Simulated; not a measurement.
# Rh: a listed cell, distorted in several ways

Aim: see how energy, forces, stress and gap of Rh answer to random distortions, further strains and shifts, distortions that keep the symmetry, other functionals. Nothing is relaxed unless a step says so.

Program: an electronic-structure code. Level of theory: DFT PBE, scalar-relativistic, plane waves, PAW. These are calculated values, not measurements.

1 further run of the same task is left out (set aside as unsound or not needed).

## Step 1: The structure to begin with

Symmetry: Fm-3m, No. 225, cubic system. Conventional cell: a = 3.803 Å, b = 3.803 Å, c = 3.803 Å, α = 90.00°, β = 90.00°, γ = 90.00°. Around Rh (site symmetry m-3m) lie 12 Rh at 2.69 Å.

Coordinates:

```xyz
1
Lattice="0.0000 1.9016 1.9016 1.9016 0.0000 1.9016 1.9016 1.9016 0.0000" Properties=species:S:1:pos:R:3 pbc="T T T"
Rh    0.0000    0.0000    0.0000
```

The structure comes from the Crystallography Open Database.

## Step 2: A distortion that keeps the symmetry

Against the listed cell: strain xx, yy, zz, yz, xz, xy = +3.2, +3.2, +3.2, +0.0, +0.0, +0.0 %.

Contents of input.yaml:

```yaml
crystal:
  lattice:
    - [0.0, 1.9618861815, 1.9618861815]
    - [1.9618861815, 0.0, 1.9618861815]
    - [1.9618861815, 1.9618861815, 0.0]
  atoms:
    - { symbol: Rh, position: [0.0, 0.0, 0.0] }
basis:
  ecutwfc: 420
kpoints:
  mp_grid: { grid: [18, 18, 18] }
hamiltonian:
  xc: pbe
scf:
  occupations: { method: gaussian, width: 0.1 }
output:
  forces: true
  stress: true
  eigenvalues: true
```

Started as:

```
$ dft run input.yaml --threads 1 --pin off --max-ram 1331MiB --backend cpu --events-out ev --progress --plain --runs-dir out
```

Output (excerpt; [...] marks lines left out):

```text
Warning: RAYON_NUM_THREADS=1 ignored (pool sized by the plan → 1); use --threads N
[...]
Pseudopotentials: kind: paw
Pseudopotential: Rh, paw, valence charge 17, recommended cutoff 420 eV (normal), Rh.paw
Functional definition: PBE
[...]
Crystal: 1 atoms, lattice volume = 15.103 Å³
Basis set: ecut = 420 eV, 283 PW (Γ), exchange–correlation on 40×40×40 points (8 copies of the dense FFT grid, shifted against one another)
Bands: 13, of which v1, the nominal top of the filled ones, is band 9 counted from 1 (8 counted from 0)
Symmetry: 48 space group operations
Space group: Fm-3m (ITA 225), of the structure as read, at distance tolerance 2.5e-5 Å
k-points: 195 of 5832
[...]
SCF iter   1: F=—  HF=-6402.837174 eV  |F-HF|=—  |Δ(HF+E_count)|=         —  Δρ=2.76e-3  dr2=1.53e-4  ethr=1.77e-3  ⟨swp⟩=4.9  Hψ=13967  notcnv=0
[...]
SCF iter   6: F=-6402.837122 eV  HF=-6402.837122 eV  |F-HF|=1.01e-8  |Δ(HF+E_count)|=   2.37e-8  Δρ=1.23e-5  dr2=1.61e-8  ethr=3.89e-10  ⟨swp⟩=2.9  Hψ=8139  notcnv=0
[...]
SCF converged after 6 iterations
Free energy (F): -6402.837122 eV
[...]
E sigma→0 (E₀):  -6402.833056 eV
Entropy (-TS):   -0.008132 eV (-8.132 meV/atom)
Fermi energy:    19.818250 eV
[...]
--- Forces (eV/Å), atoms counted from 1 ---
  atom   1  Rh    -0.00000000    -0.00000000     0.00000000
[...]
--- Stress (GPa, compression-positive) ---
      -15.459161       0.000000       0.000000
       -0.000000     -15.459161       0.000000
        0.000000      -0.000000     -15.459161
  P = ⅓ Tr σ = -15.4592 GPa (-154.592 kbar)
--- Band table (eV; the first three rows and the last of 195) ---
  k-point 0: bands = ["-58.8002", "-26.3724", "-26.3724", "-26.3724", "12.5306", "17.1529", "17.1529", "17.1529", "18.9487", "18.9487", "35.6698", "40.5166", "40.5166"]
[...]
```

Run time: 4.7 s. Hardware: 1 thread of an x86-64 CPU, shared host; peak memory 0.33 GiB.

## Step 3: Another functional, on a distorted cell: LDA

Against the listed cell: strain xx, yy, zz, yz, xz, xy = +1.3, +1.3, +1.3, +0.0, +0.0, +0.0 %.

Contents of input.yaml:

```yaml
crystal:
  lattice:
    - [0.0, 1.9264793205, 1.9264793205]
    - [1.9264793205, 0.0, 1.9264793205]
    - [1.9264793205, 1.9264793205, 0.0]
  atoms:
    - { symbol: Rh, position: [0.0, 0.0, 0.0] }
basis:
  ecutwfc: 420
kpoints:
  mp_grid: { grid: [18, 18, 18] }
hamiltonian:
  xc: lda
scf:
  occupations: { method: gaussian, width: 0.1 }
output:
  forces: true
  stress: true
  eigenvalues: true
```

Started as:

```
$ dft run input.yaml --threads 1 --pin off --max-ram 1331MiB --backend cpu --events-out ev --progress --plain --runs-dir out
```

Output (excerpt; [...] marks lines left out):

```text
Warning: RAYON_NUM_THREADS=1 ignored (pool sized by the plan → 1); use --threads N
[...]
[... 2 set-up lines as earlier in the session ...]
Functional definition: SPW92
[...]
Crystal: 1 atoms, lattice volume = 14.300 Å³
Basis set: ecut = 420 eV, 283 PW (Γ)
Bands: 13, of which v1, the nominal top of the filled ones, is band 9 counted from 1 (8 counted from 0)
[... 1 set-up line as earlier in the session ...]
Space group: Fm-3m (ITA 225), of the structure as read, at distance tolerance 2.4e-5 Å
k-points: 195 of 5832
[...]
SCF iter   1: F=—  HF=-6278.581464 eV  |F-HF|=—  |Δ(HF+E_count)|=         —  Δρ=1.12e-2  dr2=1.17e-2  ethr=1.77e-3  ⟨swp⟩=4.8  Hψ=13726  notcnv=0
[...]
SCF iter   6: F=-6278.578086 eV  HF=-6278.578086 eV  |F-HF|=3.62e-10  |Δ(HF+E_count)|=   1.47e-8  Δρ=5.50e-6  dr2=6.84e-10  ethr=3.58e-10  ⟨swp⟩=2.7  Hψ=8721  notcnv=0
[...]
SCF converged after 6 iterations
Free energy (F): -6278.578086 eV
[...]
E sigma→0 (E₀):  -6278.574455 eV
Entropy (-TS):   -0.007261 eV (-7.261 meV/atom)
Fermi energy:    20.962159 eV
[...]
--- Forces (eV/Å), atoms counted from 1 ---
  atom   1  Rh    -0.00000000    -0.00000000    -0.00000000
[...]
--- Stress (GPa, compression-positive) ---
      -20.377718       0.000000      -0.000000
       -0.000000     -20.377718       0.000000
       -0.000000       0.000000     -20.377718
  P = ⅓ Tr σ = -20.3777 GPa (-203.777 kbar)
--- Band table (eV; the first three rows and the last of 195) ---
  k-point 0: bands = ["-57.6658", "-25.2390", "-25.2390", "-25.2390", "13.1890", "18.0284", "18.0284", "18.0284", "20.0239", "20.0239", "36.7809", "41.8490", "41.8490"]
[...]
```

Wall time 4.6 s (1 thread of an x86-64 CPU, shared host); peak memory 0.32 GiB.

## Step 4: A change within the space group

The change: strain xx, yy, zz, yz, xz, xy = +1.5, +1.5, +1.5, +0.0, +0.0, +0.0 %.

Contents of input.yaml:

```yaml
crystal:
  lattice:
    - [0.0, 1.9292555835, 1.9292555835]
    - [1.9292555835, 0.0, 1.9292555835]
    - [1.9292555835, 1.9292555835, 0.0]
  atoms:
    - { symbol: Rh, position: [0.0, 0.0, 0.0] }
basis:
  ecutwfc: 420
kpoints:
  mp_grid: { grid: [18, 18, 18] }
hamiltonian:
  xc: pbe
scf:
  occupations: { method: gaussian, width: 0.1 }
output:
  forces: true
  stress: true
  eigenvalues: true
```

Started as:

```
$ dft run input.yaml --threads 1 --pin off --max-ram 1331MiB --backend cpu --events-out ev --progress --plain --runs-dir out
```

Output (excerpt; [...] marks lines left out):

```text
Warning: RAYON_NUM_THREADS=1 ignored (pool sized by the plan → 1); use --threads N
[...]
[... 3 set-up lines as earlier in the session ...]
[...]
Crystal: 1 atoms, lattice volume = 14.361 Å³
Basis set: ecut = 420 eV, 283 PW (Γ), exchange–correlation on 40×40×40 points (8 copies of the dense FFT grid, shifted against one another)
Bands: 13, of which v1, the nominal top of the filled ones, is band 9 counted from 1 (8 counted from 0)
[... 2 set-up lines as earlier in the session ...]
k-points: 195 of 5832
[...]
SCF iter   1: F=—  HF=-6402.886639 eV  |F-HF|=—  |Δ(HF+E_count)|=         —  Δρ=2.58e-3  dr2=1.76e-4  ethr=1.77e-3  ⟨swp⟩=4.9  Hψ=14017  notcnv=0
[...]
SCF iter   6: F=-6402.886688 eV  HF=-6402.886688 eV  |F-HF|=2.26e-10  |Δ(HF+E_count)|=   1.87e-9  Δρ=1.99e-6  dr2=3.91e-10  ethr=4.53e-11  ⟨swp⟩=2.6  Hψ=8248  notcnv=0
[...]
SCF converged after 6 iterations
Free energy (F): -6402.886688 eV
[...]
E sigma→0 (E₀):  -6402.882965 eV
Entropy (-TS):   -0.007446 eV (-7.446 meV/atom)
Fermi energy:    21.169493 eV
[...]
--- Forces (eV/Å), atoms counted from 1 ---
  atom   1  Rh    -0.00000000     0.00000000    -0.00000000
[...]
--- Stress (GPa, compression-positive) ---
       -5.415424      -0.000000      -0.000000
        0.000000      -5.415424      -0.000000
        0.000000       0.000000      -5.415424
  P = ⅓ Tr σ = -5.4154 GPa (-54.154 kbar)
--- Band table (eV; the first three rows and the last of 195) ---
  k-point 0: bands = ["-57.5903", "-25.1105", "-25.1105", "-25.1105", "13.5203", "18.2845", "18.2845", "18.2845", "20.2306", "20.2306", "37.0031", "42.1089", "42.1089"]
[...]
```

Run time: 4.4 s. Hardware: 1 thread of an x86-64 CPU, shared host; peak memory 0.32 GiB.

## Step 5: Random moves and strain, cell strained

The change: strain xx, yy, zz, yz, xz, xy = -1.0, -1.7, -0.1, -1.0, -0.4, +0.1 %.

Contents of input.yaml:

```yaml
crystal:
  lattice:
    - [-0.005476464, 1.8503792895, 1.8815647095]
    - [1.876715757, -0.0178175235, 1.893905769]
    - [1.884588174, 1.870592766, -0.0256899405]
  atoms:
    - { symbol: Rh, position: [0.0, 0.0, 0.0] }
basis:
  ecutwfc: 420
kpoints:
  mp_grid: { grid: [16, 16, 16] }
hamiltonian:
  xc: pbe
scf:
  occupations: { method: gaussian, width: 0.1 }
output:
  forces: true
  stress: true
  eigenvalues: true
```

Started as:

```
$ dft run input.yaml --threads 1 --pin off --max-ram 1331MiB --backend cpu --events-out ev --progress --plain --runs-dir out
```

Output (excerpt; [...] marks lines left out):

```text
Warning: RAYON_NUM_THREADS=1 ignored (pool sized by the plan → 1); use --threads N
[...]
[... 3 set-up lines as earlier in the session ...]
[...]
Crystal: 1 atoms, lattice volume = 13.382 Å³
Basis set: ecut = 420 eV, 265 PW (Γ), exchange–correlation on 36×36×36 points (8 copies of the dense FFT grid, shifted against one another)
Bands: 13, of which v1, the nominal top of the filled ones, is band 9 counted from 1 (8 counted from 0)
Symmetry: 2 space group operations
Space group: P-1 (ITA 2), of the structure as read, at distance tolerance 2.4e-5 Å
k-points: 2052 of 4096
[...]
SCF iter   1: F=—  HF=-6402.857975 eV  |F-HF|=—  |Δ(HF+E_count)|=         —  Δρ=3.57e-3  dr2=5.55e-4  ethr=1.77e-3  ⟨swp⟩=5.0  Hψ=147977  notcnv=0
[...]
SCF iter   6: F=-6402.858183 eV  HF=-6402.858183 eV  |F-HF|=6.18e-11  |Δ(HF+E_count)|=   2.23e-9  Δρ=1.52e-6  dr2=1.21e-10  ethr=7.77e-11  ⟨swp⟩=2.0  Hψ=88255  notcnv=0
[...]
SCF converged after 6 iterations
Free energy (F): -6402.858183 eV
[...]
E sigma→0 (E₀):  -6402.854570 eV
Entropy (-TS):   -0.007227 eV (-7.227 meV/atom)
Fermi energy:    23.172394 eV
[...]
--- Forces (eV/Å), atoms counted from 1 ---
  atom   1  Rh     0.00000000     0.00000000     0.00000000
[...]
--- Stress (GPa, compression-positive) ---
       14.379412      -0.242753       1.499993
       -0.242753      16.477981       4.474452
        1.499993       4.474452      12.208470
  P = ⅓ Tr σ = 14.3553 GPa (143.553 kbar)
--- Band table (eV; the first three rows and the last of 2052) ---
  k-point 0: bands = ["-55.7789", "-23.2171", "-23.2098", "-23.2038", "15.0190", "19.8012", "19.9758", "20.1284", "22.0571", "22.2509", "38.9512", "43.9998", "44.4768"]
[...]
```

Run time: 41 s. Hardware: 1 thread of an x86-64 CPU, shared host; peak memory 0.64 GiB.

## Step 6: A distortion of lower symmetry

The change: strain xx, yy, zz, yz, xz, xy = +2.2, +2.2, +2.2, +6.0, +6.0, +6.0 %.

Contents of input.yaml:

```yaml
crystal:
  lattice:
    - [0.228186, 2.0577243015, 2.0577243015]
    - [2.0577243015, 0.228186, 2.0577243015]
    - [2.0577243015, 2.0577243015, 0.228186]
  atoms:
    - { symbol: Rh, position: [0.0, 0.0, 0.0] }
basis:
  ecutwfc: 420
kpoints:
  mp_grid: { grid: [18, 18, 18] }
hamiltonian:
  xc: pbe
scf:
  occupations: { method: gaussian, width: 0.1 }
output:
  forces: true
  stress: true
  eigenvalues: true
```

Started as:

```
$ dft run input.yaml --threads 1 --pin off --max-ram 1331MiB --backend cpu --events-out ev --progress --plain --runs-dir out
```

Output (excerpt; [...] marks lines left out):

```text
Warning: RAYON_NUM_THREADS=1 ignored (pool sized by the plan → 1); use --threads N
[...]
[... 3 set-up lines as earlier in the session ...]
[...]
Crystal: 1 atoms, lattice volume = 14.539 Å³
Basis set: ecut = 420 eV, 285 PW (Γ), exchange–correlation on 40×40×40 points (8 copies of the dense FFT grid, shifted against one another)
Bands: 13, of which v1, the nominal top of the filled ones, is band 9 counted from 1 (8 counted from 0)
Symmetry: 12 space group operations
Space group: R-3m (ITA 166), of the structure as read, at distance tolerance 2.4e-5 Å
k-points: 580 of 5832
[...]
SCF iter   1: F=—  HF=-6402.610434 eV  |F-HF|=—  |Δ(HF+E_count)|=         —  Δρ=8.01e-3  dr2=1.33e-3  ethr=1.77e-3  ⟨swp⟩=4.8  Hψ=41658  notcnv=0
[...]
SCF iter   6: F=-6402.610566 eV  HF=-6402.610566 eV  |F-HF|=1.54e-8  |Δ(HF+E_count)|=   5.74e-8  Δρ=1.39e-5  dr2=2.30e-8  ethr=5.88e-10  ⟨swp⟩=4.8  Hψ=24917  notcnv=0
[...]
SCF converged after 6 iterations
Free energy (F): -6402.610566 eV
[...]
E sigma→0 (E₀):  -6402.606285 eV
Entropy (-TS):   -0.008562 eV (-8.562 meV/atom)
Fermi energy:    20.792780 eV
[...]
--- Forces (eV/Å), atoms counted from 1 ---
  atom   1  Rh    -0.00000000     0.00000000     0.00000000
[...]
--- Stress (GPa, compression-positive) ---
        1.783922     -16.251359     -16.251359
      -16.251359       1.783922     -16.251359
      -16.251359     -16.251359       1.783922
  P = ⅓ Tr σ = 1.7839 GPa (17.839 kbar)
--- Band table (eV; the first three rows and the last of 580) ---
  k-point 0: bands = ["-57.8734", "-25.3966", "-25.3500", "-25.3500", "13.3011", "16.8552", "18.1855", "18.1855", "20.3650", "20.3650", "35.6452", "39.4210", "43.7823"]
[...]
```

Wall time 13 s (1 thread of an x86-64 CPU, shared host); peak memory 0.4 GiB.

(Part 1 of 2 ends here.)
